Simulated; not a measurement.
**NiS (R3m): the equilibrium volume**

Aim: the volume at which the pressure of NiS (R3m) vanishes.

Computed with an electronic-structure code (DFT r²SCAN, scalar-relativistic, plane waves, PAW (the target; the first runs use scalar-relativistic PBE), unless a step's input says otherwise).

4 further runs of the same task are left out: 4 that didn't finish. Runs told in other sessions of the task aren't counted.

## (1) The system as given

It takes space group R3m (No. 160, trigonal). Conventional cell: a = 9.639 Å, b = 9.639 Å, c = 3.154 Å, α = 90.00°, β = 90.00°, γ = 120.00°. Ni (site symmetry m) has 5 S at 2.27 to 2.38 Å and 2 Ni at 2.54 Å in its first shell of neighbours. Around S (site symmetry m) lie 5 Ni at 2.27 to 2.38 Å.

Structure file:

```xyz
6
Lattice="4.8195 2.7825 1.0513 -4.8195 2.7825 1.0513 0.0000 -5.5651 1.0513" Properties=species:S:1:pos:R:3 pbc="T T T"
Ni   -1.2687    0.7325    1.4995
Ni    0.0000   -1.4650    1.4995
Ni    1.2687    0.7325    1.4995
S    -3.1967    1.8456    1.0513
S     0.0000   -3.6912    1.0513
S     3.1967    1.8456    1.0513
```

The moments start at Ni 2.00 μB.

## (2) Relaxing cell and atoms (PBE, 6×6×6 mesh)

Input file input.yaml:

```yaml
crystal:
  lattice:
    - [4.819508178, 2.782544344, 1.0512810887]
    - [-4.819508178, 2.782544344, 1.0512810887]
    - [0.0, -5.5650886879, 1.0512810887]
  atoms:
    - { symbol: Ni, position: [0.38771, 0.65096, 0.38771], spin: 2.0 }
    - { symbol: Ni, position: [0.38771, 0.38771, 0.65096], spin: 2.0 }
    - { symbol: Ni, position: [0.65096, 0.38771, 0.38771], spin: 2.0 }
    - { symbol: S, position: [0.11224, 0.77552, 0.11224] }
    - { symbol: S, position: [0.11224, 0.11224, 0.77552] }
    - { symbol: S, position: [0.77552, 0.11224, 0.11224] }
basis:
  ecutwfc: 420
  ecutrho_ratio: 4
kpoints:
  mp_grid: { grid: [6, 6, 6] }
hamiltonian:
  xc: pbe
scf:
  occupations: { method: gaussian, width: 0.05 }
output:
  forces: true
  stress: true
  eigenvalues: true
  populations: true
magnetization:
  spin_polarized: true
relax:
  f_tol: 0.03
  max_steps: 60
  cell: { stress_tol: 0.3 }
```

The run is started by

```
> dft run input.yaml --threads 4 --pin off --max-ram 7168MiB --backend cpu --events-out ev --progress --plain --runs-dir out
```

The program printed:

```text
Warning: RAYON_NUM_THREADS=4 ignored (pool sized by the plan → 4); use --threads N
Engine: dft, aarch64-unknown-linux-gnu
Pseudopotentials: kind: paw
Pseudopotential: Ni, paw, valence charge 18, recommended cutoff 420 eV (normal), Ni.paw
Pseudopotential: S, paw, valence charge 6, recommended cutoff 420 eV (normal), S.paw
Functional definition: PBE
  parameter kappa = 0.804
  parameter beta = 0.06672455060314922
  exchange = pbe_x(kappa = kappa, mu = beta*pi^2/3)
  correlation = pbe_c(beta = beta)
Crystal: 6 atoms, lattice volume = 84.589 Å³
Basis set: ecut = 420 eV, 1671 PW (Γ), exchange–correlation on 80×80×80 points (8 copies of the dense FFT grid, shifted against one another)
Bands: 47, of which v1, the nominal top of the filled ones, is band 36 counted from 1 (35 counted from 0)
Symmetry: 6 space group operations
Space group: R3m (ITA 160), of the structure as read, at distance tolerance 4.4e-5 Å
Magnetic group: BNS 160.65 (UNI 1295), of the structure as read, at distance tolerance 4.4e-5 Å
k-points: 32 of 216 (time reversal used)
Non-local potential: Ni, projectors of the file, l = 0: 3, l = 1: 2, l = 2: 3, l = 3: 1
Non-local potential: S, projectors of the file, l = 0: 2, l = 1: 2, l = 2: 2
PAW form: soft (Blöchl's): semilocal exchange-correlation on the pseudo side does not see the compensation charge
PAW one-centre angular grid: Ni, 590 points (default); XC on 64 Gauss nodes
PAW one-centre angular grid: S, 110 points (default); XC on 64 Gauss nodes
Initial density: superposition of atomic densities (chi_scale 0.1, normalization cell)
Starting moments: Σ|m| = 6 μB on 3 of 6 sites
Initial wavefunctions: pseudopotential atomic-orbital guess
Functional: x = pbe(κ = 0.804, μ = 0.2195149727645171), c = pbe(β = 0.06672455060314922)
iter 1 solved again at ethr=1.66e-3 eV; its pass at ethr=3.10e-3 eV (dr2=1.19e0 eV) is discarded
SCF iter   1: F=—  HF=-20221.766166 eV  |F-HF|=—  |Δ(HF+E_count)|=         —  Δρ=5.11e-2 (↑5.11e-2 ↓4.54e-2)  dr2=1.21e0  dr2_m=1.32e0  M=4.444 μB ∫|m|=4.565 μB  β_m=0.30  ethr=1.66e-3  ⟨swp⟩=1.4  Hψ=15450  notcnv=0
Mixer restart at iter 1: flushing history
preconditioner: auto → Kerker (q_TF=auto, 2.656 Å⁻¹)  [metal: Δε(μ)=0.001 eV  Ē_g=9.443 eV  σ=0.050 eV  W_gap=0.01  n_scr=30 (ndim 8)  ℏωp=28.0 eV  f_vac=0.000  D(μ)=5.77/eV (n_scr^D=66)]
spin=Collinear: Kerker preconditioning applied to the charge; magnetization (m = ρ↑ − ρ↓) channel mixes plain (no charge-response kernel on spin).
SCF iter   2: F=—  HF=-20222.319870 eV  |F-HF|=—  |Δ(HF+E_count)|=   5.54e-1  Δρ=6.22e-2 (↑3.64e-2 ↓6.22e-2)  dr2=8.03e-1  dr2_m=1.68e0  M=3.832 μB ∫|m|=3.963 μB  β_m=0.65  ethr=1.66e-3  ⟨swp⟩=2.0  Hψ=3688  notcnv=0
SCF iter   3: F=—  HF=-20225.052891 eV  |F-HF|=—  |Δ(HF+E_count)|=    2.73e0  Δρ=6.08e-2 (↑3.37e-2 ↓6.08e-2)  dr2=1.02e0  dr2_m=1.66e0  M=2.897 μB ∫|m|=3.069 μB  β_m=0.58  ethr=1.12e-3  ⟨swp⟩=2.1  Hψ=4750  notcnv=0  defer=325
SCF iter   4: F=—  HF=-20226.836309 eV  |F-HF|=—  |Δ(HF+E_count)|=    1.78e0  Δρ=6.21e-2 (↑1.93e-2 ↓6.21e-2)  dr2=1.61e0  dr2_m=1.23e0  M=1.588 μB ∫|m|=1.823 μB  β_m=0.22  ethr=1.12e-3  ⟨swp⟩=2.5  Hψ=4071  notcnv=0  defer=337
SCF iter   5: F=—  HF=-20227.174155 eV  |F-HF|=—  |Δ(HF+E_count)|=   3.38e-1  Δρ=3.61e-2 (↑3.61e-2 ↓1.69e-2)  dr2=5.36e-1  dr2_m=4.10e-1  M=1.361 μB ∫|m|=1.517 μB  β_m=0.28  ethr=1.12e-3  ⟨swp⟩=2.9  Hψ=5201  notcnv=0  defer=342
SCF iter   6: F=—  HF=-20227.586491 eV  |F-HF|=—  |Δ(HF+E_count)|=   4.12e-1  Δρ=2.26e-2 (↑2.26e-2 ↓1.39e-2)  dr2=8.13e-1  dr2_m=3.06e-2  M=0.230 μB ∫|m|=0.308 μB  β_m=0.58  ethr=7.45e-4  ⟨swp⟩=2.7  Hψ=4539  notcnv=0  defer=303
SCF iter   7: F=—  HF=-20227.489044 eV  |F-HF|=—  |Δ(HF+E_count)|=         —  Δρ=1.78e-2 (↑6.34e-3 ↓1.78e-2)  dr2=1.11e-1  dr2_m=1.01e-1  M=0.007 μB ∫|m|=0.047 μB  β_m=0.58  ethr=7.45e-4  ⟨swp⟩=2.0  Hψ=3774  notcnv=0  defer=309
Mixer restart at iter 7: flushing history
SCF iter   8: F=—  HF=-20227.540742 eV  |F-HF|=—  |Δ(HF+E_count)|=   5.17e-2  Δρ=7.25e-3 (↑7.25e-3 ↓4.89e-3)  dr2=1.20e-2  dr2_m=2.00e-2  M=0.007 μB ∫|m|=0.025 μB  β_m=0.70  ethr=1.53e-4  ⟨swp⟩=2.3  Hψ=4832  notcnv=0  defer=258
SCF iter   9: F=—  HF=-20227.548707 eV  |F-HF|=—  |Δ(HF+E_count)|=   7.97e-3  Δρ=7.49e-3 (↑4.71e-3 ↓7.49e-3)  dr2=9.13e-2  dr2_m=1.74e-3  M=0.004 μB ∫|m|=0.011 μB  β_m=0.59  ethr=1.67e-5  ⟨swp⟩=2.0  Hψ=5994  notcnv=0  defer=278
SCF iter  10: F=—  HF=-20227.534060 eV  |F-HF|=—  |Δ(HF+E_count)|=   1.46e-2  Δρ=4.55e-4 (↑4.55e-4 ↓4.51e-4)  dr2=9.76e-4  dr2_m=2.07e-5  M=0.004 μB ∫|m|=0.006 μB  β_m=0.79  ethr=1.67e-5  ⟨swp⟩=2.0  Hψ=5717  notcnv=0  defer=278
SCF iter  11: F=—  HF=-20227.534224 eV  |F-HF|=—  |Δ(HF+E_count)|=   1.64e-4  Δρ=5.95e-4 (↑5.37e-4 ↓5.95e-4)  dr2=6.37e-4  dr2_m=1.27e-6  M=0.001 μB ∫|m|=0.002 μB  β_m=0.90  ethr=1.35e-6  ⟨swp⟩=2.0  Hψ=4129  notcnv=0  defer=278
SCF iter  12: F=—  HF=-20227.534192 eV  |F-HF|=—  |Δ(HF+E_count)|=   3.20e-5  Δρ=8.66e-5 (↑7.60e-5 ↓8.66e-5)  dr2=1.61e-5  dr2_m=8.39e-8  M=0.000 μB ∫|m|=0.001 μB  β_m=0.95  ethr=8.85e-7  ⟨swp⟩=2.0  Hψ=3718  notcnv=0  defer=278
SCF iter  13: F=—  HF=-20227.534190 eV  |F-HF|=—  |Δ(HF+E_count)|=   1.49e-6  Δρ=2.80e-5 (↑2.80e-5 ↓2.46e-5)  dr2=3.81e-6  dr2_m=7.99e-9  M=0.000 μB ∫|m|=0.000 μB  β_m=0.97  ethr=2.24e-8  ⟨swp⟩=2.1  Hψ=4328  notcnv=0  defer=278
SCF iter  14: F=—  HF=-20227.534190 eV  |F-HF|=—  |Δ(HF+E_count)|=   9.28e-8  Δρ=1.03e-5 (↑1.03e-5 ↓1.03e-5)  dr2=5.26e-7  dr2_m=2.93e-10  M=0.000 μB ∫|m|=0.000 μB  β_m=0.95  ethr=5.29e-9  ⟨swp⟩=1.1  Hψ=3123  notcnv=0  defer=278
SCF iter  15: F=-20227.534190 eV  HF=-20227.534190 eV  |F-HF|=3.72e-9  |Δ(HF+E_count)|=   3.56e-8  Δρ=2.11e-6 (↑2.11e-6 ↓1.80e-6)  dr2=2.03e-8  dr2_m=5.75e-11  M=-0.000 μB ∫|m|=0.000 μB  ethr=1.39e-10  ⟨swp⟩=8.9  Hψ=13911  notcnv=0
WARN: the starting moments were not kept: the SCF closed with an absolute magnetisation of 1.2e-5 μB, where they sum to 6 μB in size (3 sites). That is at most 0.1 of that sum. Measured as dr2_m measures the in/out step, that magnetisation stands 7.1e-11 eV from none, at or under the dr2_threshold of 1.0e-7 eV: it is no larger than a step whose dr2_m would equal this threshold. The system may hold no moment; this SCF shows only that its start led to no more than that. To try another start: raise the starting moments (crystal.atoms[].spin, magnetization.per_species, magnetization.initial_magnetization, or on a non-collinear deck that types none of these the spinor_matrix: blocks that start its atoms; where the total moment is fixed, keep their sum and leave initial_magnetization as it is; typed ones take the place of any that the run laid by itself, positive ones on a crystal's lanthanoids without a Hubbard term where scf.initial_density.shell_occupations: [] is typed) or, if the notice of its spin-set hold's release reads "site moments contracting" or "site moments show no strong build", lengthen the hold (scf.mixing.spin_hold: { on: { confirm: 4 } }). Each may lead to a state that holds a moment. A second SCF, from the converged charge density, with the starting moments and any scf.initial_density.shell_occupations laid on it anew, would have followed, and was not run: the deck does not ask for one (magnetization.retry_lost_moments is false, the default). To let it run, set magnetization.retry_lost_moments: true and run the deck again, where that key's refused combinations let it; where memory then withholds it, that run's warning says so.
SCF 1 converged in 15 iterations: F = -20227.534190 eV  dr2 = 2.03e-8
relax step   1: F+E_penalty+E_count = -20227.53419020 eV  Δ(F+E_penalty+E_count) = +0.000e0 eV  max|allowed force component| = 7.527e-2 eV/Å  Δτ_max = 0.0000 Å  P = -2.042 GPa  Ω = 84.589 Å³  (15 SCF iters, dr2 threshold 1.00e-7 eV, accepted)
[... 16 lines left out ...]
relax step   2: F+E_penalty+E_count = -20227.54217341 eV  Δ(F+E_penalty+E_count) = -7.983e-3 eV  max|allowed force component| = 1.242e-2 eV/Å  Δτ_max = 0.0045 Å  P = -1.047 GPa  Ω = 83.907 Å³  energy of the carried Pulay correction = +1.387e-4 eV  (7 SCF iters, dr2 threshold 6.00e-7 eV, accepted)
[... 16 lines left out ...]
relax step   3: F+E_penalty+E_count = -20227.54479070 eV  Δ(F+E_penalty+E_count) = -2.617e-3 eV  max|allowed force component| = 4.898e-3 eV/Å  Δτ_max = 0.0022 Å  P = +0.097 GPa  Ω = 83.108 Å³  energy of the carried Pulay correction = +3.027e-4 eV  (8 SCF iters, dr2 threshold 6.00e-7 eV, accepted)
[... 14 lines left out ...]
relax step   4: F+E_penalty+E_count = -20227.54446613 eV  Δ(F+E_penalty+E_count) = +3.246e-4 eV  max|allowed force component| = 4.937e-3 eV/Å  Δτ_max = 0.0000 Å  P = +0.102 GPa  Ω = 83.108 Å³  stress off target by 1.49e-1 GPa  SCF on the basis re-selected at this cell (its energy is not comparable with the rows above)  (8 SCF iters)
basis re-selected at this cell: Δ(F+E_penalty+E_count) = +3.246e-4 eV, ΔP = +0.005 GPa vs the last step (what re-selecting the basis moved, of the pressure what is left beyond the Pulay correction that the steps carried, after the strain that the cell walked since its last selection, with what the two solves' SCF thresholds leave and, on support functions, any second-order correction that the steps lacked; it is no measure of the basis error at this ecutwfc). This SCF's stress stands 1.49e-1 GPa from its target on what of the cell is left free (relax.cell.stress_tol is 3.00e-1 GPa) and its largest allowed force component is 4.94e-3 eV/Å (relax.f_tol is 3.00e-2 eV/Å): within both
SCF converged after 8 iterations
Magnetization: -0.0000 μB (36.0000 up, 36.0000 down)
Absolute magnetization: 0.0000 μB (∫|ρ↑−ρ↓|, with the PAW one-centre terms)
Spin contamination: 0.0000 ħ² per cell (⟨S²⟩ above its minimum at these occupations)
Per-site moments (μB) at R_I (Å): [(-2.991856712190327e-10, 0.9288987233679236), (-2.9918555192576146e-10, 0.9288987233679236), (-2.9918571861623177e-10, 0.9288987233679236), (2.532349972097565e-10, 0.9288987233679236), (2.5323492477667254e-10, 0.9288987233679236), (2.53235096617894e-10, 0.9288987233679236)]
Free energy (F): -20227.544466 eV
Harris-Foulkes:  -20227.544466 eV  (|F-HF|=1.31e-10)
Internal energy: -20227.540287 eV  (E = F + TS)
E sigma→0 (E₀):  -20227.542376 eV
Entropy (-TS):   -0.004179 eV (-0.697 meV/atom)
Fermi energy:    12.520930 eV
--- Per-component energies (eV) ---
  E_band       = -1090.258425
  E_kinetic    = 1171.163631
  E_local      = -14157.451118  (includes V_loc(G=0)·N_el)
  E_nonlocal   = 2000.281806
  E_hartree    = 6044.395421
  E_xc         = -546.015752
  E_vxc        = -591.137337  (∫ρ·V_xc dr)
  E_paw        = -6696.370292  (= ΣΔE_a)
  E_vpaw       = -1601.905712  (= ΣTr[D̂ρ^β])
  E_aug_tail   = 0.001387  (compensation charges beyond the density's cutoff)
  E_ewald      = -8043.545369
  E_smearing   = -0.004179  (= −TS)
  E_closure    = -0.000000  (closes the sum)
  Σ components = -20227.544466   (vs F -20227.544466, Δ=0.00e0)
--- Forces (eV/Å), atoms counted from 1 ---
  atom   1  Ni    -0.00427533     0.00246836     0.00069214
  atom   2  Ni     0.00000000    -0.00493673     0.00069214
  atom   3  Ni     0.00427533     0.00246836     0.00069214
  atom   4  S     -0.00343876     0.00198537    -0.00069119
  atom   5  S     -0.00000000    -0.00397074    -0.00069119
  atom   6  S      0.00343876     0.00198537    -0.00069119
  max |Σ_I F_I| component: 2.86e-6 eV/Å
--- Stress (GPa, compression-positive) ---
        0.078967      -0.000000      -0.000000
       -0.000000       0.078967       0.000000
       -0.000000       0.000000       0.148859
  P = ⅓ Tr σ = 0.1023 GPa (1.023 kbar)
--- Band table (eV; the first three rows and the last of 64) ---
  k-point 0 ↑: bands = ["-91.0925", "-91.0855", "-91.0855", "-51.5860", "-51.5860", "-51.5601", "-51.5499", "-51.5428", "-51.5428", "-51.4056", "-51.3461", "-51.3461", "-3.2076", "-1.1270", "-1.1270", "6.0084", "6.0084", "6.0102", "7.0555", "8.3960", "8.3960", "8.6730", "8.6730", "8.8829", "9.1810", "9.9825", "10.3020", "10.3020", "10.3332", "10.7193", "10.7193", "10.9767", "10.9767", "11.5707", "12.2924", "13.2503", "13.2503", "13.4440", "13.4440", "16.4832", "18.9975", "18.9975", "19.9932", "20.8673", "20.8673", "21.0555", "21.6747"]
[... 3 lines left out ...]
--- Relaxed structure (3 steps of the walk, 3 accepted, 1 SCFs on fresh bases) ---
  F+E_penalty+E_count = -20227.54446613 eV   max|allowed force component| = 4.937e-3 eV/Å   (the final SCF, on the basis selected at the relaxed cell)
  cell:  # Å, volume = 83.1084 Å³
    - [4.782116788086677, 2.7609564149147037, 1.0490925434090732]
    - [-4.782116788086677, 2.7609564149147037, 1.0490925434090732]
    - [-1.3802968891134396e-20, -5.5219128297795095, 1.0490925435403862]
  atoms:
    - { symbol: Ni, position: [0.3879233242401827, 0.6521204435748937, 0.3879233242401828] }
    - { symbol: Ni, position: [0.3879233242401826, 0.3879233242401826, 0.6521204435748937] }
    - { symbol: Ni, position: [0.6521204435748937, 0.3879233242401827, 0.3879233242401828] }
    - { symbol: S, position: [0.11155261974538022, 0.7753076684539806, 0.11155261974538025] }
    - { symbol: S, position: [0.11155261974538017, 0.11155261974538017, 0.7753076684539807] }
    - { symbol: S, position: [0.7753076684539806, 0.11155261974538022, 0.11155261974538025] }
--- Löwdin populations: 6 sites ---
  site symbol       q [e]    m [muB]
     0     Ni     17.4072    -0.0000
     1     Ni     17.4072    -0.0000
     2     Ni     17.4072    -0.0000
     3      S      6.3381     0.0000
     4      S      6.3381     0.0000
     5      S      6.3381     0.0000
  spilling = 0.010614 (of n_electrons = 72.000000)
```

It took 38 s on 4 threads of Arm Neoverse V2, shared host; peak memory 0.53 GiB.

Step by step:

```tsv
step	energy from step 1 (meV/atom)	largest force component (eV/Å)	pressure (GPa)	volume (Å³/atom)
1	0.0	0.075	-2.04	14.098
2	-1.3	0.012	-1.05	13.985
3	-1.8	0.005	0.10	13.851
4	-1.7	0.005	0.10	13.851
```

Step 1 is the start. Step 4 repeats the geometry before it on a plane-wave basis chosen anew for the final cell, which shifts the energy by +0.1 meV/atom. The run keeps the 6 symmetry operations that it found, so it can't reach a distortion that breaks them.

Result: volume 13.851 Å³/atom, pressure 0.10 GPa, metallic, no moment left.

(Part 1 of 3 ends here.)
